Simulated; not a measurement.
# C₁₀H₁₀ClFHf: a spread of methods and bases

How do the results and run time of C₁₀H₁₀ClFHf respond when the settings are drawn wide?

Program: an electronic-structure code, Gaussian basis. Level of theory: the settings change from run to run. These are calculated values, not measurements.

### 1 The molecule

The geometry comes from an earlier relaxation with PBE0-D4 in a triple-zeta def2 set; it is a stationary point, not always the lowest conformer. Hf takes a core potential in def2 sets; no spin-orbit term is included.

SMILES `[F][Hf]12345678([Cl])([C@H]9[C@@H]1[C@@H]2[C@@H]3[C@H]94)[C@H]1[C@@H]5[C@@H]6[C@@H]7[C@H]18`, 23 atoms, charge 0, spin multiplicity 1.

Atoms are counted from 1 here; the program's logs count them from 0.

Bond lengths: F1–Hf2 1.934 Å, Hf2–Cl3 2.416 Å, Hf2–C4 2.536 Å, Hf2–C5 2.502 Å, Hf2–C6 2.523 Å, Hf2–C7 2.531 Å, Hf2–C8 2.535 Å, Hf2–C9 2.510 Å, Hf2–C10 2.523 Å, Hf2–C11 2.530 Å, Hf2–C12 2.542 Å, Hf2–C13 2.519 Å, C4–C5 1.411 Å, C4–C8 1.403 Å, C4–H14 1.079 Å, C5–C6 1.418 Å, C5–H15 1.080 Å, C6–C7 1.404 Å and more. Angles: F1–Hf2–Cl3 100.0°, F1–Hf2–C4 77.4°, F1–Hf2–C5 95.3°, F1–Hf2–C6 127.5°, F1–Hf2–C7 127.5°, F1–Hf2–C8 95.5°, F1–Hf2–C9 107.2°, F1–Hf2–C10 79.6°, F1–Hf2–C11 84.8°, F1–Hf2–C12 116.2°, F1–Hf2–C13 133.2°, Cl3–Hf2–C4 111.5°, Cl3–Hf2–C5 134.8°, Cl3–Hf2–C6 113.7°, Cl3–Hf2–C7 83.6°, Cl3–Hf2–C8 82.4°, Cl3–Hf2–C9 132.4°, Cl3–Hf2–C10 124.2° and more.

### 2 B2PLYP/def2-TZVPP

Set apart from the defaults: finite nuclei.

File in.yaml:

```yaml
crystal:
  periodic: [false, false, false]
  atoms:
    - {symbol: F, position_ang: [0.612566, -0.287337, -2.344841]}
    - {symbol: Hf, position_ang: [0.301843, -0.453928, -0.442765]}
    - {symbol: Cl, position_ang: [1.233844, -2.648328, -0.054190]}
    - {symbol: C, position_ang: [-2.041578, -0.597761, -1.400281]}
    - {symbol: C, position_ang: [-2.013305, 0.491908, -0.503763]}
    - {symbol: C, position_ang: [-1.848801, -0.028180, 0.805007]}
    - {symbol: C, position_ang: [-1.734685, -1.424191, 0.705407]}
    - {symbol: C, position_ang: [-1.849211, -1.776145, -0.662839]}
    - {symbol: C, position_ang: [0.766090, 1.788832, 0.585035]}
    - {symbol: C, position_ang: [1.655939, 1.673983, -0.499711]}
    - {symbol: C, position_ang: [2.570559, 0.640140, -0.208263]}
    - {symbol: C, position_ang: [2.259635, 0.130950, 1.069055]}
    - {symbol: C, position_ang: [1.138435, 0.827362, 1.558637]}
    - {symbol: H, position_ang: [-2.113824, -0.528340, -2.474838]}
    - {symbol: H, position_ang: [-2.132877, 1.532890, -0.765935]}
    - {symbol: H, position_ang: [-1.813262, 0.549108, 1.716300]}
    - {symbol: H, position_ang: [-1.565056, -2.111846, 1.520401]}
    - {symbol: H, position_ang: [-1.766672, -2.774278, -1.064745]}
    - {symbol: H, position_ang: [-0.046600, 2.494712, 0.667871]}
    - {symbol: H, position_ang: [1.613418, 2.238227, -1.419318]}
    - {symbol: H, position_ang: [3.349192, 0.278687, -0.863206]}
    - {symbol: H, position_ang: [2.763288, -0.685030, 1.562833]}
    - {symbol: H, position_ang: [0.661071, 0.668564, 2.514139]}
basis:
  gaussian: {orbitals: def2-TZVPP, nuclear_model: gaussian}
hamiltonian: {xc: {name: B2PLYP}}
```

Run with:

```console
> dft run in.yaml --threads 11 --pin off --events-out ev --progress --plain --max-ram 174080MiB --backend cuda --devices 0, --max-vram 75GiB
```

What it wrote:

```text
Functional definition: B2PLYP
  name "B2PLYP"
  cite "Grimme, J. Chem. Phys. 124, 034108 (2006) doi:10.1063/1.2148954"
  cite "Becke, Phys. Rev. A 38, 3098 (1988) doi:10.1103/PhysRevA.38.3098"
  cite "Lee, Yang & Parr, Phys. Rev. B 37, 785 (1988) doi:10.1103/PhysRevB.37.785"
  parameter a = 0.53
  parameter c = 0.27
  exchange = (1 - a)*b88_x + a*exact_x
  correlation = (1 - c)*lyp_c + c*(mp2_os + mp2_ss)
3509 factors; integrals over basis functions are off by at most 1.6e-3 eV
mean field evaluation 1: about -27036.2984 eV, gradient 8.3e1 eV
mean field evaluation 2: about -27036.7129 eV, gradient 8.3e1 eV
mean field evaluation 4: about -27051.8293 eV, gradient 1.4e1 eV
mean field evaluation 8: about -27052.3125 eV, gradient 1.2e0 eV
mean field evaluation 16: about -27052.3152 eV, gradient 1.1e-3 eV
mean field -27052.31519218 eV, -994.1542465947 hartree, gradient 5.5e-6 eV, S^2 0.000000; 0 other end points of the search recorded, 0 dependent functions left out
16 core orbitals not correlated: weight in the atoms' cores, before any rotation towards them, 1.000 or more for the frozen orbitals, at most 0.000 for the correlated occupied ones
reference -27052.31542220 eV, -994.1542550478 hartree; 38, 38 occupied and 525, 525 virtual orbitals, 3509 factors
second order -79.76848793 eV of doubles, -0.00000000 eV of singles
Total energy: -27073.85291394 eV, -994.9457432707 hartree
```

Run time: 4.7 s. Hardware: 1 × H100 with 11 threads of AMD EPYC 7R13, shared host; peak host memory 4 GiB.

### 3 HSE06/def2-mTZVP

Set apart from the defaults: charge -1, multiplicity 2, atoms shaken by 0.08 Å, D4 dispersion.

File in.yaml:

```yaml
crystal:
  periodic: [false, false, false]
  atoms:
    - {symbol: F, position_ang: [0.536441, -0.372416, -2.459370]}
    - {symbol: Hf, position_ang: [0.328406, -0.357821, -0.383956]}
    - {symbol: Cl, position_ang: [1.219895, -2.631006, -0.218082]}
    - {symbol: C, position_ang: [-2.176724, -0.659864, -1.479495]}
    - {symbol: C, position_ang: [-2.046091, 0.578668, -0.566411]}
    - {symbol: C, position_ang: [-1.926800, -0.075342, 0.988727]}
    - {symbol: C, position_ang: [-1.710871, -1.422243, 0.844754]}
    - {symbol: C, position_ang: [-1.832261, -1.778521, -0.634017]}
    - {symbol: C, position_ang: [0.765290, 1.740328, 0.562433]}
    - {symbol: C, position_ang: [1.710284, 1.655184, -0.448635]}
    - {symbol: C, position_ang: [2.626833, 0.558613, -0.060722]}
    - {symbol: C, position_ang: [2.178571, 0.132514, 1.009728]}
    - {symbol: C, position_ang: [1.262122, 0.843818, 1.581539]}
    - {symbol: H, position_ang: [-2.097464, -0.659711, -2.526313]}
    - {symbol: H, position_ang: [-2.174727, 1.664633, -0.795784]}
    - {symbol: H, position_ang: [-1.783667, 0.487217, 1.860251]}
    - {symbol: H, position_ang: [-1.538638, -2.091868, 1.649969]}
    - {symbol: H, position_ang: [-1.764323, -2.767673, -1.143597]}
    - {symbol: H, position_ang: [-0.034207, 2.388444, 0.771017]}
    - {symbol: H, position_ang: [1.715870, 2.141850, -1.436902]}
    - {symbol: H, position_ang: [3.261780, 0.359466, -0.844097]}
    - {symbol: H, position_ang: [2.736044, -0.498846, 1.562279]}
    - {symbol: H, position_ang: [0.698724, 0.623899, 2.498596]}
basis:
  gaussian: {orbitals: def2-mTZVP}
total_charge: -1
magnetization: {spin_polarized: true, initial_magnetization: 1}
hamiltonian: {xc: {name: HSE06}, dispersion: d4}
output: {forces: true}
```

Same command.

What it wrote:

```text
Functional definition: HSE06
  name "HSE06"
  cite "Heyd, Scuseria & Ernzerhof, J. Chem. Phys. 118, 8207 (2003) doi:10.1063/1.1564060"
  cite "Krukau, Vydrov, Izmaylov & Scuseria, J. Chem. Phys. 125, 224106 (2006) doi:10.1063/1.2404663"
  cite "Heyd & Scuseria, J. Chem. Phys. 120, 7274 (2004) doi:10.1063/1.1668634"
  cite "Ernzerhof & Perdew, J. Chem. Phys. 109, 3313 (1998) doi:10.1063/1.476928"
  cite "Perdew, Burke & Ernzerhof, Phys. Rev. Lett. 77, 3865 (1996) doi:10.1103/PhysRevLett.77.3865"
  parent pbe
  parameter a = 0.25
  parameter omega = 0.11/bohr
  # The whole range is PBE's own exchange, as in plane waves. The composition of these papers is wPBEh.
  exchange = pbe_x - a*pbe_x_sr(omega) + a*exact_x_sr(omega)
  correlation = pbe_c
2847 factors; integrals over basis functions are off by at most 1.2e-3 eV
212 factors; integrals over basis functions are off by at most 2.1e-7 eV
mean field evaluation 1: about -27042.3899 eV, gradient 6.6e1 eV
mean field evaluation 2: about -26957.5099 eV, gradient 1.5e2 eV
mean field evaluation 4: about -27061.8560 eV, gradient 2.1e1 eV
mean field evaluation 8: about -27064.1195 eV, gradient 5.2e-1 eV
mean field evaluation 16: about -27064.2640 eV, gradient 3.1e-2 eV
mean field evaluation 32: about -27064.2640 eV, gradient 1.1e-5 eV
mean field -27064.26399175 eV, -994.5933568798 hartree, gradient 1.1e-5 eV, S^2 0.752625; 3 other end points of the search recorded, 0 dependent functions left out
the calculation of the forces begins
reference -27064.26405467 eV, -994.5933591922 hartree; 55, 54 occupied and 242, 243 virtual orbitals, 2847 factors
Total energy: -27064.96103845 eV, -994.6189728737 hartree
Atom 0 at     0.536441    -0.372416    -2.459370 Å, force     0.215615    -0.122859     0.630664 eV/Å
Atom 1 at     0.328406    -0.357821    -0.383956 Å, force    -2.406854    -0.132110    -1.567253 eV/Å
Atom 2 at     1.219895    -2.631006    -0.218082 Å, force     0.619029    -0.948611    -0.013557 eV/Å
Atom 3 at    -2.176724    -0.659864    -1.479495 Å, force     1.794385     2.001421     6.268335 eV/Å
Atom 4 at    -2.046091     0.578668    -0.566411 Å, force    -0.224336    -3.332359     1.549418 eV/Å
Atom 5 at    -1.926800    -0.075342     0.988727 Å, force     0.148015     1.973994    -5.742547 eV/Å
Atom 6 at    -1.710871    -1.422243     0.844754 Å, force    -0.223322    -0.318756    -3.449718 eV/Å
Atom 7 at    -1.832261    -1.778521    -0.634017 Å, force    -0.791217     0.427128    -0.356281 eV/Å
Atom 8 at     0.765290     1.740328     0.562433 Å, force     0.962166     0.140037     2.364018 eV/Å
Atom 9 at     1.710284     1.655184    -0.448635 Å, force     0.434988     0.020566    -1.894686 eV/Å
Atom 10 at     2.626833     0.558613    -0.060722 Å, force     0.028631     6.532504   -10.357202 eV/Å
Atom 11 at     2.178571     0.132514     1.009728 Å, force     2.548249    -5.447156     7.860551 eV/Å
Atom 12 at     1.262122     0.843818     1.581539 Å, force    -6.335385     3.160425     2.127941 eV/Å
Atom 13 at    -2.097464    -0.659711    -2.526313 Å, force    -0.106028     0.039842    -1.175663 eV/Å
Atom 14 at    -2.174727     1.664633    -0.795784 Å, force    -0.044553    -1.219827     0.210585 eV/Å
Atom 15 at    -1.783667     0.487217     1.860251 Å, force    -0.010012     0.865424     1.041107 eV/Å
Atom 16 at    -1.538638    -2.091868     1.649969 Å, force     0.185297    -0.683918     0.323194 eV/Å
Atom 17 at    -1.764323    -2.767673    -1.143597 Å, force     0.197041     0.675598     1.106020 eV/Å
Atom 18 at    -0.034207     2.388444     0.771017 Å, force    -0.848228     0.940891    -0.290255 eV/Å
Atom 19 at     1.715870     2.141850    -1.436902 Å, force    -0.048595    -0.173054     0.691519 eV/Å
Atom 20 at     3.261780     0.359466    -0.844097 Å, force     1.976068    -1.505905    -0.836364 eV/Å
Atom 21 at     2.736044    -0.498846     1.562279 Å, force     1.380465    -2.923257     1.824913 eV/Å
Atom 22 at     0.698724     0.623899     2.498596 Å, force     0.548580     0.029981    -0.314741 eV/Å
Dipole moment:    -0.155546     0.634595     0.576932 e Å
```

Run time: 4.9 s. Hardware: 1 × H100 with 11 threads of AMD EPYC 7R13, shared host; peak host memory 1.1 GiB.

Largest force 12.245 eV/Å, ⟨S²⟩ 0.753.

### 4 PBE-QIDH/def2-TZVP

Options: atoms shaken by 0.08 Å, a grid of angular degree 11, a point charge of 1.00 e beside it.

File in.yaml:

```yaml
crystal:
  periodic: [false, false, false]
  atoms:
    - {symbol: F, position_ang: [0.648763, -0.304839, -2.336547]}
    - {symbol: Hf, position_ang: [0.152519, -0.438040, -0.419137]}
    - {symbol: Cl, position_ang: [1.246356, -2.602684, -0.053756]}
    - {symbol: C, position_ang: [-2.003184, -0.552762, -1.383545]}
    - {symbol: C, position_ang: [-2.159876, 0.453421, -0.433232]}
    - {symbol: C, position_ang: [-1.857669, -0.089533, 0.813830]}
    - {symbol: C, position_ang: [-1.893870, -1.346471, 0.562472]}
    - {symbol: C, position_ang: [-2.009357, -1.650031, -0.673521]}
    - {symbol: C, position_ang: [0.781479, 1.664560, 0.799976]}
    - {symbol: C, position_ang: [1.692791, 1.749858, -0.515450]}
    - {symbol: C, position_ang: [2.660779, 0.625893, -0.217582]}
    - {symbol: C, position_ang: [2.316337, 0.176332, 1.169186]}
    - {symbol: C, position_ang: [1.037167, 0.926474, 1.427761]}
    - {symbol: H, position_ang: [-2.222066, -0.327133, -2.468675]}
    - {symbol: H, position_ang: [-2.226385, 1.444324, -0.768830]}
    - {symbol: H, position_ang: [-1.819658, 0.611226, 1.728212]}
    - {symbol: H, position_ang: [-1.619609, -2.159679, 1.617991]}
    - {symbol: H, position_ang: [-1.832673, -2.719439, -1.092497]}
    - {symbol: H, position_ang: [-0.070696, 2.455757, 0.751409]}
    - {symbol: H, position_ang: [1.634110, 2.303498, -1.363615]}
    - {symbol: H, position_ang: [3.335291, 0.230971, -0.998932]}
    - {symbol: H, position_ang: [2.691869, -0.600033, 1.539612]}
    - {symbol: H, position_ang: [0.561060, 0.538861, 2.595113]}
basis:
  gaussian: {orbitals: def2-TZVP, final_grid: {core_spheres: 5, valence_spheres: 4, degree: 11}, point_charges: [{charge: 1.00, position_ang: [7.111, 0.291, 0.242]}]}
hamiltonian: {xc: {name: PBE-QIDH}}
output: {forces: true}
```

Same command.

What it wrote, shortened:

```text
Functional definition: PBE-QIDH
  name "PBE-QIDH"
  cite "Brémond, Sancho-García, Pérez-Jiménez & Adamo, J. Chem. Phys. 141, 031101 (2014) doi:10.1063/1.4890314"
  cite "Perdew, Burke & Ernzerhof, Phys. Rev. Lett. 77, 3865 (1996) doi:10.1103/PhysRevLett.77.3865"
[...]
3248 factors; integrals over basis functions are off by at most 1.2e-3 eV
[...]
mean field -27027.05144275 eV, -993.2258209276 hartree, gradient 6.7e-6 eV, S^2 0.000000; 0 other end points of the search recorded, 0 dependent functions left out
16 core orbitals not correlated: weight in the atoms' cores, before any rotation towards them, 1.000 or more for the frozen orbitals, at most 0.000 for the correlated occupied ones
reference -27027.05145219 eV, -993.2258212746 hartree; 38, 38 occupied and 424, 424 virtual orbitals, 3248 factors
second order -72.80342742 eV of doubles, -0.00000000 eV of singles
[...]
Atom 13 at    -2.222066    -0.327133    -2.468675 Å, force     0.685282    -0.795179     1.496900 eV/Å
Atom 14 at    -2.226385     1.444324    -0.768830 Å, force    -0.189305     1.480323     0.183059 eV/Å
Atom 15 at    -1.819658     0.611226     1.728212 Å, force    -0.122994    -2.058036    -1.354458 eV/Å
Atom 16 at    -1.619609    -2.159679     1.617991 Å, force    -1.088707     2.301969    -3.955701 eV/Å
Atom 17 at    -1.832673    -2.719439    -1.092497 Å, force    -0.635668     2.126847     0.869177 eV/Å
Atom 18 at    -0.070696     2.455757     0.751409 Å, force     1.590872    -1.583346     0.477032 eV/Å
Atom 19 at     1.634110     2.303498    -1.363615 Å, force    -0.472851     1.706730    -2.151570 eV/Å
Atom 20 at     3.335291     0.230971    -0.998932 Å, force    -0.268094     0.188669     0.956581 eV/Å
Atom 21 at     2.691869    -0.600033     1.539612 Å, force     2.592329    -6.322174     3.619621 eV/Å
Atom 22 at     0.561060     0.538861     2.595113 Å, force     1.113572     1.497813    -3.679512 eV/Å
Dipole moment:    -1.263876     0.517815     0.381892 e Å
```

Wall time 6.5 s (1 × H100 with 11 threads of AMD EPYC 7R13, shared host); peak host memory 4.1 GiB.

Largest force 59.130 eV/Å, dipole 6.81 D.

### 5 LC-wPBE/ANO-RCC-VTZP

Options: charge +1, multiplicity 2, atoms shaken by 0.15 Å, the search for lower states set to off.

File in.yaml:

```yaml
crystal:
  periodic: [false, false, false]
  atoms:
    - {symbol: F, position_ang: [0.553852, -0.198411, -2.056903]}
    - {symbol: Hf, position_ang: [0.224975, -0.783749, -0.297746]}
    - {symbol: Cl, position_ang: [1.090244, -2.730551, -0.311825]}
    - {symbol: C, position_ang: [-2.010142, -0.662205, -1.373762]}
    - {symbol: C, position_ang: [-2.142682, 0.566968, -0.403427]}
    - {symbol: C, position_ang: [-1.939011, -0.125635, 0.907873]}
    - {symbol: C, position_ang: [-1.672624, -1.362020, 0.909155]}
    - {symbol: C, position_ang: [-1.785040, -1.894443, -0.737100]}
    - {symbol: C, position_ang: [0.679812, 1.961730, 0.539019]}
    - {symbol: C, position_ang: [1.428511, 1.631597, -0.437708]}
    - {symbol: C, position_ang: [2.431686, 0.618850, -0.289126]}
    - {symbol: C, position_ang: [1.994305, 0.194060, 1.359336]}
    - {symbol: C, position_ang: [1.144169, 0.396303, 1.866211]}
    - {symbol: H, position_ang: [-2.182513, -0.630157, -2.781481]}
    - {symbol: H, position_ang: [-2.437725, 1.705534, -0.967237]}
    - {symbol: H, position_ang: [-1.639998, 0.561255, 1.498953]}
    - {symbol: H, position_ang: [-1.610979, -2.054650, 1.515248]}
    - {symbol: H, position_ang: [-1.711504, -3.028369, -1.150724]}
    - {symbol: H, position_ang: [-0.120203, 2.454199, 0.685864]}
    - {symbol: H, position_ang: [1.570936, 2.190462, -1.608354]}
    - {symbol: H, position_ang: [3.767568, -0.003465, -0.862127]}
    - {symbol: H, position_ang: [2.569372, -0.487453, 1.679842]}
    - {symbol: H, position_ang: [1.026954, 0.856303, 2.590926]}
basis:
  gaussian: {orbitals: ANO-RCC-VTZP}
total_charge: 1
magnetization: {spin_polarized: true, initial_magnetization: 1}
hamiltonian: {xc: {name: LC-wPBE}}
scf: {lower_state_search: off}
output: {forces: true}
```

The command is unchanged.

What it wrote, shortened:

```text
Functional definition: LC-wPBE
  name "LC-wPBE"
  cite "Vydrov & Scuseria, J. Chem. Phys. 125, 234109 (2006) doi:10.1063/1.2409292"
  cite "Heyd & Scuseria, J. Chem. Phys. 120, 7274 (2004) doi:10.1063/1.1668634"
  cite "Ernzerhof & Perdew, J. Chem. Phys. 109, 3313 (1998) doi:10.1063/1.476928"
  cite "Perdew, Burke & Ernzerhof, Phys. Rev. Lett. 77, 3865 (1996) doi:10.1103/PhysRevLett.77.3865"
  parent pbe
[...]
4149 factors; their error is unknown
1315 factors; integrals over basis functions are off by at most 1.8e-5 eV
[...]
mean field -436134.08434541 eV, -16027.6319773937 hartree, gradient 3.5e-6 eV, S^2 0.803786; 0 other end points of the search recorded, 0 dependent functions left out
[...]
reference -436134.08434542 eV, -16027.6319773942 hartree; 84, 83 occupied and 524, 525 virtual orbitals, 4149 factors
Total energy: -436134.08434542 eV, -16027.6319773942 hartree
[...]
Atom 15 at    -1.639998     0.561255     1.498953 Å, force     0.982596     4.155177     5.773081 eV/Å
Atom 16 at    -1.610979    -2.054650     1.515248 Å, force     0.858908    -6.282997     6.464372 eV/Å
Atom 17 at    -1.711504    -3.028369    -1.150724 Å, force    -0.325570     3.320415     1.183419 eV/Å
Atom 18 at    -0.120203     2.454199     0.685864 Å, force    -5.346769     4.098111     1.024650 eV/Å
Atom 19 at     1.570936     2.190462    -1.608354 Å, force    -0.949181    -1.635796     3.872338 eV/Å
Atom 20 at     3.767568    -0.003465    -0.862127 Å, force    -4.680906     2.493579     1.605427 eV/Å
Atom 21 at     2.569372    -0.487453     1.679842 Å, force     5.885711    -4.622151     2.312556 eV/Å
Atom 22 at     1.026954     0.856303     2.590926 Å, force    -3.803099     5.854427    13.218580 eV/Å
Dipole moment:     0.462446     0.802065     0.612045 e Å
Checks for a lower state left out: stability, starts, cluster_reference, orbital_swaps, neighbouring_geometries, increment
```

Run time: 24 s. Hardware: 1 × H100 with 11 threads of AMD EPYC 7R13, shared host; peak host memory 3.5 GiB.

Largest force 45.085 eV/Å, ⟨S²⟩ 0.804.

### 6 SPW92/def2-mTZVP

Options: unrestricted orbitals, coordinates scaled by 0.96, the search for lower states set to full.

File in.yaml:

```yaml
crystal:
  periodic: [false, false, false]
  atoms:
    - {symbol: F, position_ang: [0.588063, -0.275843, -2.251047]}
    - {symbol: Hf, position_ang: [0.289770, -0.435771, -0.425054]}
    - {symbol: Cl, position_ang: [1.184491, -2.542395, -0.052022]}
    - {symbol: C, position_ang: [-1.959915, -0.573850, -1.344270]}
    - {symbol: C, position_ang: [-1.932772, 0.472232, -0.483613]}
    - {symbol: C, position_ang: [-1.774849, -0.027053, 0.772807]}
    - {symbol: C, position_ang: [-1.665298, -1.367223, 0.677191]}
    - {symbol: C, position_ang: [-1.775242, -1.705099, -0.636325]}
    - {symbol: C, position_ang: [0.735446, 1.717278, 0.561634]}
    - {symbol: C, position_ang: [1.589702, 1.607024, -0.479722]}
    - {symbol: C, position_ang: [2.467736, 0.614535, -0.199933]}
    - {symbol: C, position_ang: [2.169249, 0.125712, 1.026293]}
    - {symbol: C, position_ang: [1.092898, 0.794268, 1.496292]}
    - {symbol: H, position_ang: [-2.029271, -0.507206, -2.375845]}
    - {symbol: H, position_ang: [-2.047562, 1.471574, -0.735297]}
    - {symbol: H, position_ang: [-1.740732, 0.527144, 1.647648]}
    - {symbol: H, position_ang: [-1.502454, -2.027372, 1.459585]}
    - {symbol: H, position_ang: [-1.696005, -2.663307, -1.022155]}
    - {symbol: H, position_ang: [-0.044736, 2.394924, 0.641156]}
    - {symbol: H, position_ang: [1.548881, 2.148698, -1.362545]}
    - {symbol: H, position_ang: [3.215224, 0.267540, -0.828678]}
    - {symbol: H, position_ang: [2.652757, -0.657628, 1.500320]}
    - {symbol: H, position_ang: [0.634628, 0.641821, 2.413574]}
basis:
  gaussian: {orbitals: def2-mTZVP}
magnetization: {spin_polarized: true, initial_magnetization: 0}
hamiltonian: {xc: {name: SPW92}}
scf: {lower_state_search: full}
output: {forces: true}
```

Same command.

What it wrote, shortened:

```text
Functional definition: SPW92
  name "SPW92"
  cite "Dirac, Proc. Camb. Phil. Soc. 26, 376 (1930) doi:10.1017/S0305004100016108"
  cite "Slater, Phys. Rev. 81, 385 (1951) doi:10.1103/PhysRev.81.385"
  cite "Perdew & Wang, Phys. Rev. B 45, 13244 (1992) doi:10.1103/PhysRevB.45.13244"
[...]
2980 factors; their error is unknown
[...]
mean field -26930.12665625 eV, -989.6639007218 hartree, gradient 1.0e-5 eV, S^2 0.000000; 5 other end points of the search recorded, 0 dependent functions left out
[...]
reference -26930.12670741 eV, -989.6639026017 hartree; 54, 54 occupied and 243, 243 virtual orbitals, 2980 factors
Total energy: -26930.12670741 eV, -989.6639026017 hartree
Atom 0 at     0.588063    -0.275843    -2.251047 Å, force     0.365219     0.208967    -2.276778 eV/Å
Atom 1 at     0.289770    -0.435771    -0.425054 Å, force    -0.346243     0.215885     1.232662 eV/Å
[...]
Atom 13 at    -2.029271    -0.507206    -2.375845 Å, force    -0.142967     0.138285    -2.172646 eV/Å
Atom 14 at    -2.047562     1.471574    -0.735297 Å, force    -0.232378     2.095514    -0.527151 eV/Å
Atom 15 at    -1.740732     0.527144     1.647648 Å, force     0.076664     1.170079     1.840643 eV/Å
Atom 16 at    -1.502454    -2.027372     1.459585 Å, force     0.341125    -1.391355     1.639351 eV/Å
Atom 17 at    -1.696005    -2.663307    -1.022155 Å, force     0.162878    -2.016143    -0.809572 eV/Å
Atom 18 at    -0.044736     2.394924     0.641156 Å, force    -1.647297     1.416970     0.166699 eV/Å
Atom 19 at     1.548881     2.148698    -1.362545 Å, force    -0.081087     1.133234    -1.855293 eV/Å
Atom 20 at     3.215224     0.267540    -0.828678 Å, force     1.569921    -0.726274    -1.318551 eV/Å
Atom 21 at     2.652757    -0.657628     1.500320 Å, force     1.026981    -1.645475     1.001670 eV/Å
Atom 22 at     0.634628     0.641821     2.413574 Å, force    -0.968722    -0.323398     1.922653 eV/Å
Dipole moment:    -0.314692     0.521443     0.345044 e Å
```

It took 7 s on 1 × H100 with 11 threads of AMD EPYC 7R13, shared host; peak host memory 0.94 GiB.

Largest force 2.315 eV/Å, dipole 3.36 D, ⟨S²⟩ 0.000.

[end of part 1 of 2]
